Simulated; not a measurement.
# Co3NiGe4: further runs on a relaxed guess, part 4 of 4

Aim: for this structure of Co3NiGe4, compute bands, density of states and charges, tighten the relaxation, compute its phonons and repeat the electronic structure at other levels of theory.

DFT PBE, scalar-relativistic, plane waves, PAW. Earlier steps stand in the parts before.

### 5 Level of theory: r2SCAN

File input.yaml:

```yaml
crystal:
  lattice:
    - [3.2884844546, 1.8986073851, 2.692707413]
    - [-3.2884844546, 1.8986073851, 2.692707413]
    - [0.0, -3.7972147702, 2.692707413]
  atoms:
    - { symbol: Co, position: [0.860179735, 0.3660705095, 0.1350305129] }
    - { symbol: Co, position: [0.1350305129, 0.860179735, 0.3660705095] }
    - { symbol: Co, position: [0.3660705095, 0.1350305129, 0.860179735] }
    - { symbol: Ni, position: [0.6372625992, 0.6372625992, 0.6372625992] }
    - { symbol: Ge, position: [0.3371375423, 0.3371375423, 0.3371375423] }
    - { symbol: Ge, position: [0.1610403409, 0.6601298879, 0.8431488724] }
    - { symbol: Ge, position: [0.8431488724, 0.1610403409, 0.6601298879] }
    - { symbol: Ge, position: [0.6601298879, 0.8431488724, 0.1610403409] }
basis:
  ecutwfc: 500
kpoints:
  mp_grid: { grid: [12, 12, 12] }
  band_path:
    path:
      - [[0.0, 0.0, 0.0], [0.5, 0.5, 0.5], [0.50189652, 0.49810348, 0.5]]
      - [[0.5, -0.49810348, 0.49810348], [0.5, 0.0, 0.0], [0.0, 0.0, 0.0], [0.49905174, -0.49905174, 0.0]]
      - [[0.50094826, 0.0, 0.49905174], [0.5, 0.0, 0.5], [0.0, 0.0, 0.0]]
    npoints: 14
hamiltonian:
  xc: r2scan
scf:
  occupations: { method: gaussian, width: 0.1 }
  n_extra_bands: 20
output:
  forces: true
  stress: true
  eigenvalues: true
  populations: true
  dos: { projected: true, de: 0.02, nscf_kmesh: { grid: [15, 15, 15] } }
  bader: true
  write_density: true
  write_potential: true
  elf: true
  volumetric_format: npy
```

Run with:

```bash
> dft run input.yaml --threads 4 --pin off --max-ram 8192MiB --backend cpu --events-out ev --progress --plain --runs-dir out
```

What it wrote:

```text
Warning: RAYON_NUM_THREADS=4 ignored (pool sized by the plan → 4); use --threads N
scf.n_extra_bands = 20 over 63 filled bands (N_el = 125.0): the run solves 83 bands
Engine: dft, aarch64-unknown-linux-gnu
Pseudopotentials: kind: paw
Pseudopotential: Co, paw, valence charge 17, recommended cutoff 500 eV (meta_gga), Co.paw
Pseudopotential: Ni, paw, valence charge 18, recommended cutoff 500 eV (meta_gga), Ni.paw
Pseudopotential: Ge, paw, valence charge 14, recommended cutoff 500 eV (meta_gga), Ge.paw
Functional definition: r2SCAN
  parameter k0 = 0.174
  parameter k1 = 0.065
  parameter a1 = 4.9479
  exchange = r2scan_x(k0 = k0, k1 = k1, a1 = a1)
  correlation = r2scan_c
Crystal: 8 atoms, lattice volume = 100.872 Å³
Basis set: ecut = 500 eV, 2541 PW (Γ), exchange–correlation on 144×144×144 points (64 copies of the dense FFT grid, shifted against one another)
Bands: 83, of which v1, the nominal top of the filled ones, is band 63 counted from 1 (62 counted from 0)
Symmetry: 3 space group operations
Space group: R3 (ITA 146), of the structure as read, at distance tolerance 4.7e-5 Å
k-points: 294 of 1728 (time reversal used)
Non-local potential: Co, projectors of the file, l = 0: 3, l = 1: 2, l = 2: 3, l = 3: 1
Non-local potential: Ni, projectors of the file, l = 0: 3, l = 1: 2, l = 2: 3, l = 3: 1
Non-local potential: Ge, projectors of the file, l = 0: 2, l = 1: 2, l = 2: 3, l = 3: 1
PAW form: soft (Blöchl's): semilocal exchange-correlation on the pseudo side does not see the compensation charge
PAW frozen core: Co, regenerated for the run's functional (the file was generated under x = pbe(κ = 0.804, μ = 0.2195149727645171), c = pbe(β = 0.06672455060314922))
PAW frozen core: Ni, regenerated for the run's functional (the file was generated under x = pbe(κ = 0.804, μ = 0.2195149727645171), c = pbe(β = 0.06672455060314922))
PAW frozen core: Ge, regenerated for the run's functional (the file was generated under x = pbe(κ = 0.804, μ = 0.2195149727645171), c = pbe(β = 0.06672455060314922))
PAW one-centre angular grid: Co, 590 points (default); XC on 160 Gauss nodes
PAW one-centre angular grid: Ni, 590 points (default); XC on 160 Gauss nodes
PAW one-centre angular grid: Ge, 590 points (default); XC on 160 Gauss nodes
Initial density: superposition of atomic densities (neutral atoms: chi_scale 0, normalization atom), corrected by the library's trained network
Initial wavefunctions: pseudopotential atomic-orbital guess
Functional: x = r2scan, c = r2scan; τ floored in thin density (d = 2e-4 eV/Å³)
SCF iter   1: F=—  HF=-38451.599079 eV  |F-HF|=—  |Δ(HF+E_count)|=         —  Δρ=1.99e-2  dr2=2.68e-1  dr2_τ=1.84e-1  ethr=1.77e-3  ⟨swp⟩=5.4  Hψ=87285  notcnv=0  defer=907
preconditioner: auto → Kerker (q_TF=auto, 2.828 Å⁻¹)  [metal: Δε(μ)=0.001 eV  Ē_g=19.776 eV  σ=0.100 eV  W_gap=0.00  n_scr=32 (ndim 8)  ℏωp=35.7 eV  f_vac=0.000  D(μ)=3.59/eV (n_scr^D=26)]
SCF iter   2: F=—  HF=-38451.861455 eV  |F-HF|=—  |Δ(HF+E_count)|=   2.62e-1  Δρ=1.56e-2  dr2=1.74e-1  dr2_τ=1.93e-3  ethr=2.14e-4  ⟨swp⟩=2.0  Hψ=47556  notcnv=0  defer=3629
SCF iter   3: F=—  HF=-38451.861969 eV  |F-HF|=—  |Δ(HF+E_count)|=   5.13e-4  Δρ=1.77e-2  dr2=2.47e-1  dr2_τ=1.03e-3  ethr=1.39e-4  ⟨swp⟩=2.0  Hψ=41490  notcnv=0  defer=3629
SCF iter   4: F=—  HF=-38451.847540 eV  |F-HF|=—  |Δ(HF+E_count)|=   1.44e-2  Δρ=5.42e-3  dr2=2.27e-2  dr2_τ=3.10e-4  ethr=1.39e-4  ⟨swp⟩=2.0  Hψ=23844  notcnv=0  defer=3629
SCF iter   5: F=—  HF=-38451.845910 eV  |F-HF|=—  |Δ(HF+E_count)|=   1.63e-3  Δρ=1.82e-3  dr2=1.72e-3  dr2_τ=3.56e-5  ethr=1.82e-5  ⟨swp⟩=1.9  Hψ=24380  notcnv=0  defer=3629
SCF iter   6: F=—  HF=-38451.846631 eV  |F-HF|=—  |Δ(HF+E_count)|=   7.21e-4  Δρ=1.13e-3  dr2=7.12e-4  dr2_τ=3.48e-5  ethr=1.38e-6  ⟨swp⟩=2.0  Hψ=28977  notcnv=0  defer=3625
SCF iter   7: F=—  HF=-38451.847095 eV  |F-HF|=—  |Δ(HF+E_count)|=   4.64e-4  Δρ=3.97e-4  dr2=1.21e-4  dr2_τ=3.09e-6  ethr=5.69e-7  ⟨swp⟩=2.0  Hψ=38899  notcnv=0  defer=3625
SCF iter   8: F=—  HF=-38451.847136 eV  |F-HF|=—  |Δ(HF+E_count)|=   4.07e-5  Δρ=2.86e-4  dr2=6.55e-5  dr2_τ=6.30e-7  ethr=9.68e-8  ⟨swp⟩=2.0  Hψ=23349  notcnv=0  defer=3625
SCF iter   9: F=—  HF=-38451.847129 eV  |F-HF|=—  |Δ(HF+E_count)|=   6.95e-6  Δρ=2.96e-5  dr2=7.70e-7  dr2_τ=1.16e-8  ethr=5.24e-8  ⟨swp⟩=2.0  Hψ=24976  notcnv=0  defer=3625
SCF iter  10: F=—  HF=-38451.847130 eV  |F-HF|=—  |Δ(HF+E_count)|=   8.18e-7  Δρ=2.69e-5  dr2=5.68e-7  dr2_τ=4.52e-9  ethr=6.16e-10  ⟨swp⟩=2.0  Hψ=35669  notcnv=0  defer=3625
SCF iter  11: F=-38451.847130 eV  HF=-38451.847130 eV  |F-HF|=5.69e-8  |Δ(HF+E_count)|=   9.04e-9  Δρ=7.00e-6  dr2=3.97e-8  dr2_τ=3.44e-10  ethr=8.00e-11  ⟨swp⟩=12.1  Hψ=194875  notcnv=0
SCF 1 converged in 11 iterations: F = -38451.847130 eV  dr2 = 3.97e-8
NSCF: frozen V_eff on 101 k-points
NSCF: frozen V_eff on 568 k-points
SCF converged after 11 iterations
Free energy (F): -38451.847130 eV
Harris-Foulkes:  -38451.847130 eV  (|F-HF|=5.69e-8)
Internal energy: -38451.828375 eV  (E = F + TS)
E sigma→0 (E₀):  -38451.837752 eV
Entropy (-TS):   -0.018755 eV (-2.344 meV/atom)
Fermi energy:    16.942847 eV
--- Per-component energies (eV) ---
  E_band       = -1405.022386
  E_kinetic    = 2102.347624
  E_local      = -20449.864478  (includes V_loc(G=0)·N_el)
  E_nonlocal   = 3716.269676
  E_hartree    = 8831.527853
  E_xc         = -829.890342
  E_vxc        = -1082.427921  (∫ρ·V_xc dr)
  E_paw        = -14372.833344  (= ΣΔE_a)
  E_vpaw       = -3423.069775  (= ΣTr[D̂ρ^β])
  E_aug_tail   = 0.000389  (compensation charges beyond the density's cutoff)
  E_vtau       = 68.661139  (kinetic-family band-sum trace: ∫τ·v_τ [+ j·A + Jᵃ·Aᵃ] dr)
  E_ewald      = -17443.857004
  E_core_change = -5.528750  (= ΣΔE_core)
  E_smearing   = -0.018755  (= −TS)
  E_closure    = -0.000000  (closes the sum)
  Σ components = -38451.847130   (vs F -38451.847130, Δ=0.00e0)
--- Forces (eV/Å), atoms counted from 1 ---
  atom   1  Co    -0.00293328     0.10572792     0.04509646
  atom   2  Co    -0.09009643    -0.05540426     0.04509646
  atom   3  Co     0.09302971    -0.05032366     0.04509646
  atom   4  Ni    -0.00000000    -0.00000000    -0.09920281
  atom   5  Ge     0.00000000    -0.00000000    -0.05019661
  atom   6  Ge    -0.00034351     0.05220064     0.00469304
  atom   7  Ge    -0.04503532    -0.02639781     0.00469304
  atom   8  Ge     0.04537883    -0.02580283     0.00469304
  max |Σ_I F_I| component: 3.09e-5 eV/Å
--- Stress (GPa, compression-positive) ---
       -6.271730       0.000000       0.000000
       -0.000000      -6.271730      -0.000000
        0.000000      -0.000000      -6.270492
  P = ⅓ Tr σ = -6.2713 GPa (-62.713 kbar)
--- Band table (eV; the first three rows and the last of 294) ---
  k-point 0: bands = ["-90.2798", "-81.3791", "-81.3750", "-81.3750", "-49.2591", "-49.2073", "-49.2073", "-43.3161", "-43.3161", "-43.2973", "-43.2467", "-43.2467", "-43.2336", "-43.2208", "-43.2041", "-43.2041", "-8.8905", "-8.8751", "-8.8751", "-8.8570", "-8.8325", "-8.8325", "-8.8169", "-8.8169", "-8.8131", "-8.7876", "-8.7876", "-8.7874", "-8.7618", "-8.7618", "-8.7533", "-8.7494", "-8.7494", "-8.7301", "-8.7229", "-8.7229", "2.4805", "7.7991", "7.7991", "7.8202", "11.2573", "11.3048", "11.3048", "13.0967", "13.1831", "13.1831", "13.6631", "13.7579", "13.7579", "14.0777", "14.0777", "14.2524", "14.5963", "14.5963", "14.7086", "15.5354", "15.5354", "15.8014", "15.9445", "15.9445", "16.3794", "16.3794", "16.6084", "18.1719", "18.4776", "18.4776", "19.3200", "19.3200", "19.9717", "19.9717", "20.0873", "21.4049", "22.8355", "22.9149", "22.9149", "25.5401", "25.6158", "25.7913", "25.7913", "27.0211", "27.0211", "27.0347", "27.3696"]
  k-point 1: bands = ["-90.2798", "-81.3791", "-81.3752", "-81.3747", "-49.2591", "-49.2073", "-49.2073", "-43.3173", "-43.3147", "-43.2975", "-43.2484", "-43.2450", "-43.2337", "-43.2209", "-43.2042", "-43.2041", "-8.8905", "-8.8764", "-8.8739", "-8.8559", "-8.8333", "-8.8312", "-8.8189", "-8.8167", "-8.8111", "-8.7918", "-8.7869", "-8.7837", "-8.7646", "-8.7626", "-8.7535", "-8.7514", "-8.7469", "-8.7315", "-8.7222", "-8.7208", "2.5299", "7.3024", "7.8403", "8.2112", "10.9490", "11.3209", "11.7240", "12.7321", "13.0245", "13.4866", "13.6738", "13.7468", "13.8550", "14.0685", "14.0982", "14.2636", "14.5415", "14.6205", "14.7395", "15.4749", "15.5889", "15.7896", "15.9358", "15.9541", "16.3169", "16.4198", "16.6611", "18.0133", "18.2665", "18.6011", "19.0201", "19.4000", "20.0745", "20.1204", "20.1789", "21.6646", "22.3195", "23.1039", "23.6809", "24.8482", "25.2102", "25.3175", "26.1490", "26.5778", "27.5816", "27.6830", "28.2343"]
  k-point 2: bands = ["-90.2798", "-81.3790", "-81.3755", "-81.3746", "-49.2591", "-49.2073", "-49.2073", "-43.3183", "-43.3132", "-43.2981", "-43.2498", "-43.2432", "-43.2339", "-43.2211", "-43.2042", "-43.2040", "-8.8903", "-8.8775", "-8.8725", "-8.8538", "-8.8345", "-8.8292", "-8.8216", "-8.8152", "-8.8084", "-8.7967", "-8.7861", "-8.7797", "-8.7698", "-8.7649", "-8.7564", "-8.7512", "-8.7454", "-8.7339", "-8.7200", "-8.7168", "2.6776", "6.7082", "7.9408", "8.5336", "10.7505", "11.4084", "12.1325", "12.3501", "12.7428", "13.4703", "13.7536", "13.8450", "14.0160", "14.0793", "14.1350", "14.2852", "14.5198", "14.5902", "14.7951", "15.4100", "15.5987", "15.7501", "15.9253", "15.9750", "16.2443", "16.4140", "16.8824", "17.7719", "18.0373", "18.4765", "18.5655", "19.5686", "20.2506", "20.3220", "20.5356", "21.9835", "22.2183", "23.6539", "24.0807", "24.3937", "24.5412", "25.2334", "25.2872", "27.4580", "28.5724", "28.7815", "28.8456"]
  k-point 293: bands = ["-90.2798", "-81.3765", "-81.3765", "-81.3761", "-49.2591", "-49.2073", "-49.2073", "-43.3149", "-43.3084", "-43.3084", "-43.2518", "-43.2357", "-43.2357", "-43.2257", "-43.2028", "-43.2028", "-8.8659", "-8.8601", "-8.8601", "-8.8565", "-8.8494", "-8.8494", "-8.8370", "-8.8370", "-8.7838", "-8.7838", "-8.7799", "-8.7756", "-8.7756", "-8.7729", "-8.7556", "-8.7556", "-8.7482", "-8.7298", "-8.7262", "-8.7262", "6.4560", "6.4696", "6.4696", "6.5351", "9.6919", "9.8183", "9.8479", "9.8479", "13.8119", "13.8119", "13.9797", "13.9797", "14.0052", "14.2080", "14.2080", "14.2444", "15.2058", "15.2058", "15.2908", "15.4892", "15.4892", "15.6317", "15.6317", "15.7051", "16.1755", "16.1755", "16.4352", "16.5218", "21.1661", "21.2137", "21.2137", "21.2549", "22.1385", "22.1385", "22.1932", "22.1932", "25.0738", "25.1810", "25.2402", "25.2402", "26.3726", "26.5527", "26.5527", "26.6897", "26.8686", "26.8686", "26.9487"]
--- Löwdin populations: 8 sites ---
  site symbol       q [e]
     0     Co     16.5801
     1     Co     16.5801
     2     Co     16.5801
     3     Ni     17.4560
     4     Ge     14.2579
     5     Ge     14.2592
     6     Ge     14.2592
     7     Ge     14.2592
  spilling = 0.006148 (of n_electrons = 125.000000)
--- Bader charges: 8 sites ---
  site symbol  charge [e]  shift [e]
     0     Co     -0.0774     0.0018
     1     Co     -0.0774     0.0018
     2     Co     -0.0774     0.0018
     3     Ni     -0.0900     0.0038
     4     Ge      0.0675     0.0016
     5     Ge      0.0849     0.0025
     6     Ge      0.0849     0.0025
     7     Ge      0.0849     0.0025
  estimated error of the sums over rays = 5.1e-4 e
```

Wall time 7.8 min (4 threads of Arm Neoverse V2, shared host); peak memory 3.7 GiB.

Per atom:

| atom | Löwdin electrons | Bader charge (e) | Bader volume (Å³) |
| --- | --- | --- | --- |
| Co1 | 16.58 | -0.08 | 11.5 |
| Co2 | 16.58 | -0.08 | 11.5 |
| Co3 | 16.58 | -0.08 | 11.5 |
| Ni4 | 17.46 | -0.09 | 11.4 |
| Ge5 | 14.26 | +0.07 | 13.8 |
| Ge6 | 14.26 | +0.08 | 13.8 |
| Ge7 | 14.26 | +0.08 | 13.8 |
| Ge8 | 14.26 | +0.08 | 13.8 |

The Löwdin counts miss 0.77 of the 125 electrons, which the atomic orbitals do not span, so they are no charges.

bands.tsv at the labelled points (eV, zero at the Fermi level; the bands nearest the Fermi level):

| point | band 60 | band 61 | band 62 | band 63 | band 64 | band 65 | band 66 | band 67 |
| --- | --- | --- | --- | --- | --- | --- | --- | --- |
| Γ | -1.00 | -0.56 | -0.56 | -0.33 | 1.23 | 1.53 | 1.53 | 2.38 |
| T | -1.24 | -0.77 | -0.77 | -0.51 | -0.42 | 4.22 | 4.27 | 4.27 |
| H2 | -1.24 | -0.77 | -0.77 | -0.51 | -0.42 | 4.22 | 4.26 | 4.28 |
| H0 | -1.24 | -0.77 | -0.77 | -0.51 | -0.42 | 4.22 | 4.26 | 4.28 |
| L | -0.99 | -0.87 | -0.79 | 0.47 | 0.49 | 0.57 | 0.63 | 3.21 |
| Γ | -1.00 | -0.56 | -0.56 | -0.33 | 1.23 | 1.53 | 1.53 | 2.38 |
| S0 | -1.14 | -0.47 | -0.43 | -0.21 | 0.10 | 0.94 | 1.13 | 1.65 |
| S2 | -1.14 | -0.47 | -0.43 | -0.21 | 0.10 | 0.94 | 1.13 | 1.65 |
| F | -1.14 | -0.47 | -0.43 | -0.21 | 0.10 | 0.94 | 1.13 | 1.65 |
| Γ | -1.00 | -0.56 | -0.56 | -0.33 | 1.23 | 1.53 | 1.53 | 2.38 |

States per cell in windows of 1 eV, from dos.tsv and pdos.tsv (zero at the Fermi level):

```
from  to  total  Co 3d  Ni 3d  Ge 4s  Ge 4p
  -8  -7   0.48   0.04   0.01   0.03   0.31
  -7  -6   2.09   0.26   0.10   0.15   1.32
  -6  -5   2.99   0.52   0.23   0.21   1.78
  -5  -4   3.67   0.96   0.50   0.22   1.79
  -4  -3   6.46   2.41   1.93   0.20   1.64
  -3  -2  12.33   6.89   3.27   0.12   1.54
  -2  -1  11.45   8.64   2.09   0.08   0.45
  -1   0   5.50   4.18   0.68   0.12   0.43
   0   1   3.95   2.20   0.34   0.45   0.83
   1   2   3.56   1.28   0.24   0.57   1.21
   2   3   3.09   0.72   0.14   0.38   1.44
   3   4   3.31   0.50   0.10   0.26   1.71
   4   5   3.25   0.32   0.06   0.17   1.79
   5   6   2.77   0.19   0.04   0.08   1.49
```

A further 80 or so states lie below the table's range.

Axes a, b and c in the maps are those of this run's conventional cell (a, b, c = 6.577, 6.577, 8.078 Å).

Density in a lattice plane of the grid's cell (edges 6.58 and 8.08 Å, at 0.000 of the third edge), which holds Co and Ni and Ge.

Values in e/Å³, 12 rows by 10 columns:
```
 0.13  0.32  5.86  6.04  0.36  0.20  0.26  0.27  0.28  0.21
 0.17  0.31  2.10  2.14  0.37  0.53  4.34  1.24  0.30  0.22
 0.64  0.34  0.30  0.28  0.22  0.56  5.99  1.46  0.24  0.30
36.28  2.38  0.27  0.28  0.28  0.23  0.32  0.23  0.20  2.30
14.11  1.33  0.38  1.14  0.90  0.33  0.28  0.25  0.22  1.30
 0.41  0.28  0.30  0.72  0.66  0.46  2.34  1.51  0.26  0.28
 2.11  0.51  0.20  0.22  0.28  0.37  3.01  1.83  0.31  0.53
56.22  1.75  0.21  0.23  0.42  0.38  0.31  0.25  0.27  1.77
 1.42  0.48  0.25  0.68  8.14  1.01  0.30  0.32  0.39  0.54
 0.25  0.24  0.25  0.56  2.63  0.70  0.51  7.79  6.62  0.39
 0.15  0.20  0.24  0.24  0.25  0.23  0.44 11.66  9.78  0.34
 0.13  0.22  0.43  0.37  0.17  0.13  0.18  0.36  0.40  0.20
```
Columns run along the first of these edges and rows up along the second, over one cell in 10 and 12 even steps from the bottom left corner. Atoms in the plane (fractional): Co at (0.74, 0.12), Ni at (0.00, 0.64), Ge at (0.00, 0.34).

ELF in the same plane.

Ten even steps from '0' (0.01) to '9' (0.97):
```
12332123322222233321
12220002442111134321
12331013431232123432
22333333421476213332
11234333321354212211
33223332321111112112
74223333343211222125
54224332344322222124
22134322344211112112
22334333343233212322
34433333441245312444
12332223431123213432
00232123344211124420
00233223234432234430
23443331013442112443
44434431003431232234
33223443223423797213
22223343334323898212
22344432112211343112
12444332211221111222
```
Columns run along the first of these edges and rows up along the second, over one cell in 20 and 20 even steps from the bottom left corner. Atoms in the plane (fractional): Co at (0.74, 0.12), Ni at (0.00, 0.64), Ge at (0.00, 0.34).

Both are smooth fields of the valence electrons: close to the nuclei they are not physical.

Outside the cores ELF peaks at 0.51 beside Ge, off the lines to its neighbours, 1.2 Å from Ge; 0.48 on the Ge–Co line, 1.2 Å from Ge.

### 6 Comparison of the levels of theory

| level | gap (eV) | pressure (GPa) | CPU time | against the first |
| --- | --- | --- | --- | --- |
| PBE | 0.00 | 0.0 | 19 min | × 1 |
| r2SCAN | 0.00 | -6.3 | 31 min | × 1.6 |

All at the geometry relaxed with the first.

### 7 What came out

What follows sums up all 4 parts.

| quantity | value |
| --- | --- |
| gap | none (metal) |
| states at the Fermi level | 4.07 per eV per cell |
| Bader charges | Co -0.10, Ni -0.12, Ge +0.09 to +0.11 e |
| gap (r2SCAN) | none (metal) |
| states at the Fermi level (r2SCAN) | 3.82 per eV per cell |
| Bader charges (r2SCAN) | Co -0.08, Ni -0.09, Ge +0.07 to +0.08 e |

What this shows: Bands cross the Fermi level: a metal at this level of theory. Of the projected weight within 0.25 eV of the Fermi level, the largest part is Co 3d (65 %) and Ge 4p (15 %). Bader charges reach 0.1 e, so charge transfer in this metal is small. All levels find a metal. At this fixed cell r2SCAN gives -6.3 GPa, so it would relax to a smaller volume. The final runs have no spin polarisation, so a magnetic state may lie lower.
